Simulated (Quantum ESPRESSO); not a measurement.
Set up this calculation in Quantum ESPRESSO 7.5, as the native input.

| Item | Value |
| --- | --- |
| Task | phonons and Raman activities |
| Functional | PBE |
| Potentials or basis | GBRV 1.5 PBE |
| Cutoff | 612 eV |
| Density cutoff | 4898 eV |
| k mesh | 4 × 4 × 4, shifted |
| Occupations | fermi-dirac, width 0.05 eV |
| Spin | no spin polarisation |
| Mixing beta | 0.5 |
| Most SCF iterations | 120 |
| SCF threshold | 4e-10 Ry |

Crystal: Si.

```
Si
1.0
     0.00000    2.72185    2.72185
     2.72185    0.00000    2.72185
     2.72185    2.72185    0.00000
Si
2
Direct
  0.50000 0.50000 0.50000
  0.75000 0.75000 0.75000
```

The input as run:

pw.in

```
&CONTROL
  calculation = 'scf'
  prefix = 'pwscf'
  outdir = './tmp'
  pseudo_dir = './pseudo'
  tprnfor = .true.
  tstress = .true.
  disk_io = 'low'
/
&SYSTEM
  ibrav = 0
  nat = 2
  ntyp = 1
  ecutwfc = 45
  ecutrho = 360
  nbnd = 9
  occupations = 'smearing'
  smearing = 'fd'
  degauss = 0.00367493
/
&ELECTRONS
  conv_thr = 4d-10
  electron_maxstep = 120
  mixing_beta = 0.5
/
ATOMIC_SPECIES
Si    28.0850 si_pbe_v1.uspp.F.UPF
CELL_PARAMETERS bohr
   0.0000000000    5.1435532945    5.1435532945
   5.1435532945    0.0000000000    5.1435532945
   5.1435532945    5.1435532945    0.0000000000
ATOMIC_POSITIONS bohr
Si     5.1435532945    5.1435532945    5.1435532945
Si     7.7153299417    7.7153299417    7.7153299417
K_POINTS automatic
4 4 4 1 1 1
```

relax.in

```
&CONTROL
  calculation = 'vc-relax'
  prefix = 'pwscf'
  outdir = './tmp'
  pseudo_dir = './pseudo'
  tprnfor = .true.
  tstress = .true.
  disk_io = 'low'
  nstep = 40
  forc_conv_thr = 0.0001
  etot_conv_thr = 1d-06
/
&SYSTEM
  ibrav = 0
  nat = 2
  ntyp = 1
  ecutwfc = 45
  ecutrho = 360
  nbnd = 9
  occupations = 'smearing'
  smearing = 'fd'
  degauss = 0.00367493
/
&ELECTRONS
  conv_thr = 4d-10
  electron_maxstep = 120
  mixing_beta = 0.5
/
&IONS
  ion_dynamics = 'bfgs'
/
&CELL
  cell_dynamics = 'bfgs'
  press = 0
  press_conv_thr = 0.2
/
ATOMIC_SPECIES
Si    28.0850 si_pbe_v1.uspp.F.UPF
CELL_PARAMETERS bohr
   0.0000000000    5.1435532945    5.1435532945
   5.1435532945    0.0000000000    5.1435532945
   5.1435532945    5.1435532945    0.0000000000
ATOMIC_POSITIONS bohr
Si     5.1435532945    5.1435532945    5.1435532945
Si     7.7153299417    7.7153299417    7.7153299417
K_POINTS automatic
4 4 4 1 1 1
```

scf2.in

```
&CONTROL
  calculation = 'scf'
  prefix = 'pwscf'
  outdir = './tmp'
  pseudo_dir = './pseudo'
  tprnfor = .true.
  tstress = .true.
  disk_io = 'low'
/
&SYSTEM
  ibrav = 0
  nat = 2
  ntyp = 1
  ecutwfc = 45
  ecutrho = 360
  nbnd = 9
  occupations = 'fixed'
/
&ELECTRONS
  conv_thr = 1d-13
  electron_maxstep = 120
  mixing_beta = 0.5
  startingpot = 'file'
  startingwfc = 'file'
/
ATOMIC_SPECIES
Si    28.0850 si_pbe_v1.uspp.F.UPF
CELL_PARAMETERS bohr
   0.0000000000    5.1662605641    5.1662605641
   5.1662605641    0.0000000000    5.1662605641
   5.1662605641    5.1662605641    0.0000000000
ATOMIC_POSITIONS bohr
Si     5.1662605641    5.1662605641    5.1662605641
Si     7.7493908461    7.7493908461    7.7493908461
K_POINTS automatic
4 4 4 1 1 1
```

ph.in

```
raman of Si
&INPUTPH
  prefix = 'pwscf'
  outdir = './tmp'
  tr2_ph = 1d-18
  fildyn = 'dyn'
  niter_ph = 90
  alpha_mix(1) = 0.7
  epsil = .true.
/
0.0000000000 0.0000000000 0.0000000000
```

dynmat.in

```
&INPUT
  fildyn = 'dyn'
  asr = 'crystal'
  lperm = .true.
  filout = 'dynmat.disp'
  fileig = 'dynmat.eig'
/
```

dynmat_lo.in

```
&INPUT
  fildyn = 'dyn'
  asr = 'crystal'
  filout = 'dynmat_lo.disp'
  fileig = 'dynmat_lo.eig'
  q(1) = 0
  q(2) = 0
  q(3) = 1
/
```

scf_1x+.in

```
&CONTROL
  calculation = 'scf'
  prefix = 'pwscf'
  outdir = './tmp'
  pseudo_dir = './pseudo'
  tprnfor = .true.
  disk_io = 'low'
/
&SYSTEM
  ibrav = 0
  nat = 2
  ntyp = 1
  ecutwfc = 45
  ecutrho = 360
  nbnd = 9
  occupations = 'fixed'
/
&ELECTRONS
  conv_thr = 1d-12
  electron_maxstep = 120
  mixing_beta = 0.5
/
ATOMIC_SPECIES
Si    28.0850 si_pbe_v1.uspp.F.UPF
CELL_PARAMETERS bohr
   0.0000000000    5.1662605641    5.1662605641
   5.1662605641    0.0000000000    5.1662605641
   5.1662605641    5.1662605641    0.0000000000
ATOMIC_POSITIONS bohr
Si     5.1946064564    5.1662605641    5.1662605641
Si     7.7493908461    7.7493908461    7.7493908461
K_POINTS automatic
4 4 4 1 1 1
```

eps_1x+.in

```
dielectric tensor, atom 1 moved
&INPUTPH
  prefix = 'pwscf'
  outdir = './tmp'
  tr2_ph = 1d-16
  epsil = .true.
  trans = .false.
  zeu = .false.
/
0.0 0.0 0.0
```

scf_1x-.in

```
&CONTROL
  calculation = 'scf'
  prefix = 'pwscf'
  outdir = './tmp'
  pseudo_dir = './pseudo'
  tprnfor = .true.
  disk_io = 'low'
/
&SYSTEM
  ibrav = 0
  nat = 2
  ntyp = 1
  ecutwfc = 45
  ecutrho = 360
  nbnd = 9
  occupations = 'fixed'
/
&ELECTRONS
  conv_thr = 1d-12
  electron_maxstep = 120
  mixing_beta = 0.5
/
ATOMIC_SPECIES
Si    28.0850 si_pbe_v1.uspp.F.UPF
CELL_PARAMETERS bohr
   0.0000000000    5.1662605641    5.1662605641
   5.1662605641    0.0000000000    5.1662605641
   5.1662605641    5.1662605641    0.0000000000
ATOMIC_POSITIONS bohr
Si     5.1379146718    5.1662605641    5.1662605641
Si     7.7493908461    7.7493908461    7.7493908461
K_POINTS automatic
4 4 4 1 1 1
```

eps_1x-.in

```
dielectric tensor, atom 1 moved
&INPUTPH
  prefix = 'pwscf'
  outdir = './tmp'
  tr2_ph = 1d-16
  epsil = .true.
  trans = .false.
  zeu = .false.
/
0.0 0.0 0.0
```

Potentials or basis: GBRV 1.5 PBE.

The run is started by

```bash
$ OMP_NUM_THREADS=1 pw.x -in pw.in > pw.out
$ OMP_NUM_THREADS=1 pw.x -in relax.in > relax.out
$ OMP_NUM_THREADS=1 pw.x -in scf2.in > scf2.out
$ OMP_NUM_THREADS=1 ph.x -in ph.in > ph.out
$ OMP_NUM_THREADS=1 dynmat.x -in dynmat.in > dynmat.out
$ OMP_NUM_THREADS=1 dynmat.x -in dynmat_lo.in > dynmat_lo.out
$ OMP_NUM_THREADS=1 pw.x -in scf_1x+.in > scf_1x+.out
$ OMP_NUM_THREADS=1 ph.x -in eps_1x+.in > eps_1x+.out
$ OMP_NUM_THREADS=1 pw.x -in scf_1x-.in > scf_1x-.out
$ OMP_NUM_THREADS=1 ph.x -in eps_1x-.in > eps_1x-.out
$ OMP_NUM_THREADS=1 pw.x -in scf_1y+.in > scf_1y+.out
$ OMP_NUM_THREADS=1 ph.x -in eps_1y+.in > eps_1y+.out
$ OMP_NUM_THREADS=1 pw.x -in scf_1y-.in > scf_1y-.out
$ OMP_NUM_THREADS=1 ph.x -in eps_1y-.in > eps_1y-.out
$ OMP_NUM_THREADS=1 pw.x -in scf_1z+.in > scf_1z+.out
$ OMP_NUM_THREADS=1 ph.x -in eps_1z+.in > eps_1z+.out
$ OMP_NUM_THREADS=1 pw.x -in scf_1z-.in > scf_1z-.out
$ OMP_NUM_THREADS=1 ph.x -in eps_1z-.in > eps_1z-.out
```

Results of the run:

* Relaxed volume: 20.43 Å³/atom
* Relaxed cell: a = 3.866 Å, b = 3.866 Å, c = 3.866 Å, α = 60.00°, β = 60.00°, γ = 60.00°
* Space group after relaxing (to 0.05 Å): Fd-3m (No. 227)
* Pressure after relaxing: 0.0 GPa
* Electronic dielectric tensor (diagonal): 13.96
* Born charges (mean of the diagonal): Si -0.07 e
* Highest phonon frequency at Γ: 503 cm⁻¹
* Static dielectric tensor (diagonal): 13.96

Caveat: the mesh is thin for the dielectric tensor, Born charges and intensities, which usually come out too large; the Born charges break their sum rule by 0.15 e, a sign of too thin a mesh.

It took 4.7 min on 1 thread of Arm Neoverse V2, on a shared host, peak memory 0.14 GiB.
